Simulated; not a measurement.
# Ta3W: densities and their differences

Computed with an electronic-structure code (DFT PBE, scalar-relativistic, plane waves, PAW, unless a step's input says otherwise).

**1. Starting point**

The structure is cubic, space group Fm-3m (No. 225). Conventional cell: a = 6.534 Å, b = 6.534 Å, c = 6.534 Å, α = 90.00°, β = 90.00°, γ = 90.00°. Ta (site symmetry -43m) is surrounded by 4 Ta at 2.83 Å and 4 W at 2.83 Å. Around Ta (site symmetry m-3m) lie 8 Ta at 2.83 Å. Around W (site symmetry m-3m) lie 8 Ta at 2.83 Å.

Coordinates:

```cif
data_structure
_symmetry_space_group_name_H-M 'Fm-3m'
_symmetry_Int_Tables_number 225
_cell_length_a 6.5343
_cell_length_b 6.5343
_cell_length_c 6.5343
_cell_angle_alpha 90.000
_cell_angle_beta 90.000
_cell_angle_gamma 90.000
_cell_volume 279.00
loop_
_atom_site_label
_atom_site_type_symbol
_atom_site_symmetry_multiplicity
_atom_site_Wyckoff_symbol
_atom_site_fract_x
_atom_site_fract_y
_atom_site_fract_z
_atom_site_occupancy
Ta1 Ta 8 c 0.25000 0.75000 0.75000 1
Ta2 Ta 4 b 0.50000 0.00000 0.00000 1
W1 W 4 a 0.00000 0.00000 0.00000 1
```

The structure comes from the Materials Project (structure only).

**2. Self-consistent density**

Input file input.yaml:

```yaml
crystal:
  lattice:
    - [0.0, 3.2671732, 3.2671732]
    - [3.2671732, 0.0, 3.2671732]
    - [3.2671732, 3.2671732, 0.0]
  atoms:
    - { symbol: Ta, position: [0.25, 0.25, 0.25] }
    - { symbol: Ta, position: [0.75, 0.75, 0.75] }
    - { symbol: Ta, position: [0.5, 0.5, 0.5] }
    - { symbol: W, position: [0.0, 0.0, 0.0] }
basis:
  ecutwfc: 500
  fft_grid_basis: typed
kpoints:
  mp_grid: { grid: [10, 10, 10] }
hamiltonian:
  xc: pbe
scf:
  occupations: { method: gaussian, width: 0.05 }
output:
  forces: true
  stress: true
  eigenvalues: true
  bader: true
  write_density: true
  volumetric_format: npy
  elf: true
```

Started as:

```console
dft run input.yaml --threads 1 --pin off --max-ram 2560MiB --backend cpu --events-out ev --progress --plain --runs-dir out
```

Q: Estimate wall time and peak memory on 1 thread of Intel Xeon 6975P-C (Granite Rapids), shared host.

About 41 s, with a peak of 0.48 GiB.
